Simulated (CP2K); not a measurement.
**C7H8O (p-cresol), step by step**

Wanted: a geometry optimisation (PM6), then vibrational wavenumbers of C7H8O (p-cresol). 

Program for the calculation: CP2K 2026.2.

2 further runs of the same task are left out: 1 that didn't finish, 1 set aside as unsound or not needed.

**Measured values to compare with.**

CRC Handbook of Chemistry and Physics quotes, for the gas at 298.15 K: heat of formation -30 kcal/mol.

The runs below are set against these values where they give the same quantity.

## Step 1: The structure to begin with

The species is C7H8O (16 atoms), meant as a singlet with charge 0. SMILES: `Cc1ccc(O)cc1`. All atoms were displaced at random from a relaxed shape. The run starts from this shape.

Bond lengths: C1–C2 1.573 Å, C2–C3 1.341 Å, C3–C4 1.470 Å, C4–C5 1.324 Å, C5–O6 1.377 Å, C5–C7 1.432 Å, C2–C8 1.426 Å, C7–C8 1.376 Å, C1–H9 1.022 Å, C1–H10 1.106 Å, C1–H11 1.156 Å, C3–H12 0.999 Å, C4–H13 1.100 Å, O6–H14 0.928 Å, C7–H15 1.057 Å, C8–H16 1.030 Å. Some angles: C1–C2–C3 116.0°, C1–C2–C8 116.8°, C3–C2–C8 127.2°, C2–C3–C4 112.2°, C3–C4–C5 123.7°, C4–C5–O6 121.1°, C4–C5–C7 121.1°, O6–C5–C7 117.8°, C5–C7–C8 118.1°, C2–C8–C7 117.7°.

## Step 2: A structure relaxation at PM6 (run 1)

molecule.inp

```
&GLOBAL
   PROJECT molecule
   RUN_TYPE GEO_OPT
   PRINT_LEVEL LOW
&END GLOBAL

&FORCE_EVAL
   METHOD QS
   &DFT
      &QS
         METHOD PM6
         EPS_DEFAULT 1.0E-10
         &SE
            &COULOMB
               CUTOFF [angstrom] 50
               RC_RANGE [angstrom] 0
            &END COULOMB
            &EXCHANGE
               CUTOFF [angstrom] 50
               RC_RANGE [angstrom] 0
            &END EXCHANGE
         &END SE
      &END QS
      &POISSON
         PERIODIC NONE
         POISSON_SOLVER ANALYTIC
      &END POISSON
      &SCF
         SCF_GUESS ATOMIC
         EPS_SCF 1.0E-07
         MAX_SCF 150
         ADDED_MOS 8
         &DIAGONALIZATION
            ALGORITHM STANDARD
         &END DIAGONALIZATION
         &MIXING
            METHOD DIRECT_P_MIXING
            ALPHA 0.4
         &END MIXING
      &END SCF
      &PRINT
         &MOMENTS
            PERIODIC F
            REFERENCE COM
            MAX_MOMENT 1
         &END MOMENTS
         &MULLIKEN OFF
         &END MULLIKEN
         &HIRSHFELD OFF
         &END HIRSHFELD
      &END PRINT
   &END DFT
   &SUBSYS
      &CELL
         ABC 20.7 22.1 17.6
         PERIODIC NONE
      &END CELL
      &COORD
         C      0.848847    -2.328501     0.225381
         C      0.368859    -0.835741     0.103502
         C      1.306308     0.101695     0.306029
         C      0.765261     1.463128     0.184396
         C     -0.500768     1.727435    -0.099829
         O     -0.950366     3.024982    -0.201318
         C     -1.442898     0.674315    -0.332896
         C     -1.001971    -0.625348    -0.227265
         H      1.650642    -2.368658     0.857279
         H      1.162974    -2.665928    -0.779570
         H     -0.012125    -3.031961     0.541086
         H      2.269508    -0.052807     0.520280
         H      1.475399     2.296728     0.285688
         H     -1.846441     3.056513    -0.439579
         H     -2.460374     0.844296    -0.561537
         H     -1.673190    -1.401776    -0.312337
      &END COORD
      &TOPOLOGY
         &CENTER_COORDINATES
         &END CENTER_COORDINATES
      &END TOPOLOGY
   &END SUBSYS
&END FORCE_EVAL

&MOTION
   &GEO_OPT
      OPTIMIZER LBFGS
      MAX_ITER 100
      MAX_FORCE 1.0E-04
      RMS_FORCE 6.7E-05
   &END GEO_OPT
   &PRINT
      &TRAJECTORY
         &EACH
            GEO_OPT 1
         &END EACH
      &END TRAJECTORY
      &FORCES ON
         &EACH
            GEO_OPT 1
         &END EACH
      &END FORCES
      &RESTART OFF
      &END RESTART
      &RESTART_HISTORY OFF
      &END RESTART_HISTORY
   &END PRINT
&END MOTION
```

Launch:

```sh
OMP_NUM_THREADS=1 cp2k.psmp -i molecule.inp > molecule.out 2>&1
```

The log of the run:

```text
CP2K| version string:                                       CP2K version 2026.2
[...]
 GLOBAL| Method name                                                        CP2K
[...]
 GLOBAL| Run type                                                        GEO_OPT
[...]
                             - Atoms:                                         16
[...]
                             - Spherical basis functions:                     40
[...]
 Number of electrons:                                                         42
[...]
     1 P_Mix/Diag. 0.40E+00    0.0     0.76605509       -33.9319222829 -3.39E+01
[...]
  *** SCF run converged in    25 steps ***
[...]
 ENERGY| Total FORCE_EVAL ( QS ) energy [hartree]            -46.175786233381316
[...]
 OPT| Step number                                                              1
[...]
 OPT| Total energy [hartree]                                      -46.2005321687
[...]
 OPT| Step number                                                             28
[...]
 OPT| Total energy [hartree]                                      -46.2063423687
[...]
 OPT| Step number                                                             29
[...]
 OPT| Total energy [hartree]                                      -46.2063424265
[...]
 ***                    GEOMETRY OPTIMIZATION COMPLETED                      ***
[...]
     9 DIIS/Diag.  0.63E-07    0.0     0.00000008       -46.2063424265 -1.28E-13
  *** SCF run converged in     9 steps ***
  Core-core repulsion energy [eV]:                           4285.50337383747046
  Core Hamiltonian energy [eV]:                             -2030.64902227566131
  Two-electron integral energy [eV]:                        -7024.38574387507560
  Electronic energy [eV]:                                   -5542.84189421319843
  Total energy [eV]:                                        -1257.33852037572842
  Atomic reference energy [eV]:                              1256.04495382471237
  Heat of formation [kcal/mol]:                               -29.83035568690348
[...]
 SE_DIPOLE| Moment [Debye]          0.83291009       1.44176369       0.22212851
 SE_DIPOLE| Derivative [a.u.]       0.00000000       0.00000000       0.00000000
 ENERGY| Total FORCE_EVAL ( QS ) energy [hartree]            -46.206342426527712
[...]
```

Run time: 2.5 s. Hardware: 1 thread of Arm Neoverse N1, shared host; peak memory 0.14 GiB.

Steps, from the record of the run:

```csv
step,energy from the first frame kept (eV),largest force (eV/Å)
1,0.0000,2.3147
3,-0.1087,0.3937
5,-0.1429,0.6577
7,-0.1517,0.0876
9,-0.1544,0.1879
11,-0.1561,0.0691
13,-0.1570,0.1437
15,-0.1576,0.0303
17,-0.1579,0.0542
19,-0.1580,0.0199
21,-0.1580,0.0132
23,-0.1581,0.0082
25,-0.1581,0.0130
27,-0.1581,0.0195
29,-0.1581,0.0040
30,-0.1581,0.0040
```

After the run. Bond lengths: C1–C2 1.494 Å, C2–C3 1.408 Å, C3–C4 1.392 Å, C4–C5 1.405 Å, C5–O6 1.378 Å, C5–C7 1.400 Å, C2–C8 1.403 Å, C7–C8 1.398 Å, C1–H9 1.098 Å, C1–H10 1.100 Å, C1–H11 1.098 Å, C3–H12 1.090 Å, C4–H13 1.087 Å, O6–H14 0.987 Å, C7–H15 1.084 Å, C8–H16 1.089 Å. Some angles: C1–C2–C3 120.1°, C1–C2–C8 120.3°, C3–C2–C8 119.6°, C2–C3–C4 120.8°, C3–C4–C5 118.3°, C4–C5–O6 115.1°, C4–C5–C7 122.3°, O6–C5–C7 122.6°, C5–C7–C8 118.3°, C2–C8–C7 120.8°.

## Step 3: Vibrational wavenumbers at PM6 (run 2)

molecule.inp

```
&GLOBAL
 PROJECT_NAME molecule
 RUN_TYPE VIBRATIONAL_ANALYSIS
 PRINT_LEVEL LOW
&END GLOBAL

&FORCE_EVAL
 METHOD QUICKSTEP
 &DFT
  &QS
   METHOD PM6
   EPS_DEFAULT 1.0E-10
   &SE
    &COULOMB
     CUTOFF [angstrom] 50
     RC_RANGE [angstrom] 0
    &END COULOMB
    &EXCHANGE
     CUTOFF [angstrom] 50
     RC_RANGE [angstrom] 0
    &END EXCHANGE
   &END SE
  &END QS
  &POISSON
   PERIODIC NONE
   POISSON_SOLVER ANALYTIC
  &END POISSON
  &SCF
   SCF_GUESS ATOMIC
   EPS_SCF 1.0E-08
   MAX_SCF 150
   ADDED_MOS 8
   &DIAGONALIZATION
    ALGORITHM STANDARD
   &END DIAGONALIZATION
   &MIXING
    METHOD DIRECT_P_MIXING
    ALPHA 0.4
   &END MIXING
  &END SCF
  &PRINT
   &MOMENTS
    PERIODIC F
    REFERENCE COM
    MAX_MOMENT 1
   &END MOMENTS
   &MULLIKEN OFF
   &END MULLIKEN
   &HIRSHFELD OFF
   &END HIRSHFELD
  &END PRINT
 &END DFT
 &SUBSYS
  &CELL
   ABC 20.8 22.2 17.7
   PERIODIC NONE
  &END CELL
  &COORD
   C     11.277532     8.715959     8.962367
   C     10.793283    10.125997     8.858753
   C     11.688491    11.196507     9.046537
   C     11.254908    12.514342     8.937888
   C      9.902823    12.748796     8.635223
   O      9.546377    14.076624     8.541954
   C      8.988343    11.705855     8.442892
   C      9.449322    10.391461     8.558181
   H     12.119640     8.615537     9.659615
   H     11.619936     8.349306     7.983435
   H     10.493268     8.031139     9.310696
   H     12.733525    10.993321     9.279079
   H     11.929196    13.355614     9.079901
   H      8.589447    14.187958     8.329431
   H      7.948209    11.906280     8.210390
   H      8.752293     9.567261     8.411296
  &END COORD
  &TOPOLOGY
   &CENTER_COORDINATES
   &END CENTER_COORDINATES
  &END TOPOLOGY
 &END SUBSYS
&END FORCE_EVAL

&VIBRATIONAL_ANALYSIS
 DX 0.005
 INTENSITIES T
 NPROC_REP 1
 &PRINT
  &PROGRAM_RUN_INFO ON
  &END PROGRAM_RUN_INFO
 &END PRINT
&END VIBRATIONAL_ANALYSIS
```

Launch:

```sh
OMP_NUM_THREADS=1 cp2k.psmp -i molecule.inp -o molecule.out
```

The log of the run:

```text
CP2K| version string:                                       CP2K version 2026.2
[...]
 GLOBAL| Method name                                                        CP2K
[...]
 GLOBAL| Run type                                           VIBRATIONAL_ANALYSIS
[...]
                             - Atoms:                                         16
[...]
                             - Spherical basis functions:                     40
[...]
  Dipole moment [Debye]
    X=    0.83284228 Y=    1.44147585 Z=    0.22024473     Total=     1.67928158
 VIB| REPLICA Nr.    1- Energy and Forces for particle:    1  coordinate: X - DX
[...]
 VIB|Frequency (cm^-1) -3.0979732776E+01    1.2504486225E+02    3.0004558079E+02
 VIB|IR int (KM/Mole)   2.7377809128E-01    1.4162969117E-01    1.1382441301E+01
[...]
 VIB|Frequency (cm^-1)  2.6940526242E+03    2.7511166892E+03    2.7527699790E+03
 VIB|IR int (KM/Mole)   5.0261683637E+01    6.4404182890E+01    6.7510793706E+01
[...]
 VIB|Frequency (cm^-1)  2.7644082044E+03    2.7713468754E+03    2.7877715026E+03
 VIB|IR int (KM/Mole)   2.4749044025E+02    5.4801303763E+01    4.6895886736E+01
[...]
```

Wall time 12 s (1 thread of Arm Neoverse N1, shared host); peak memory 0.14 GiB.

## Step 4: What came out

| quantity | value |
| --- | --- |
| run 1, PM6: total energy at the end | -46.20634 Eh |
| run 1, PM6: dipole moment | 1.68 D |
| run 1, PM6: heat of formation | -29.8 kcal/mol |
| run 2, PM6: lowest harmonic wavenumber | 31i cm⁻¹ (imaginary) |
| run 2, PM6: highest harmonic wavenumber | 2788 cm⁻¹ |

In words: The optimisation (run 1, PM6) took 29 steps. The measured heat of formation at 298 K is -30.0 kcal/mol (CRC Handbook of Chemistry and Physics); the method is off by +0.1 kcal/mol. 1 mode is imaginary (lowest 31i cm⁻¹); so small a value may be numerical noise or a very soft motion.
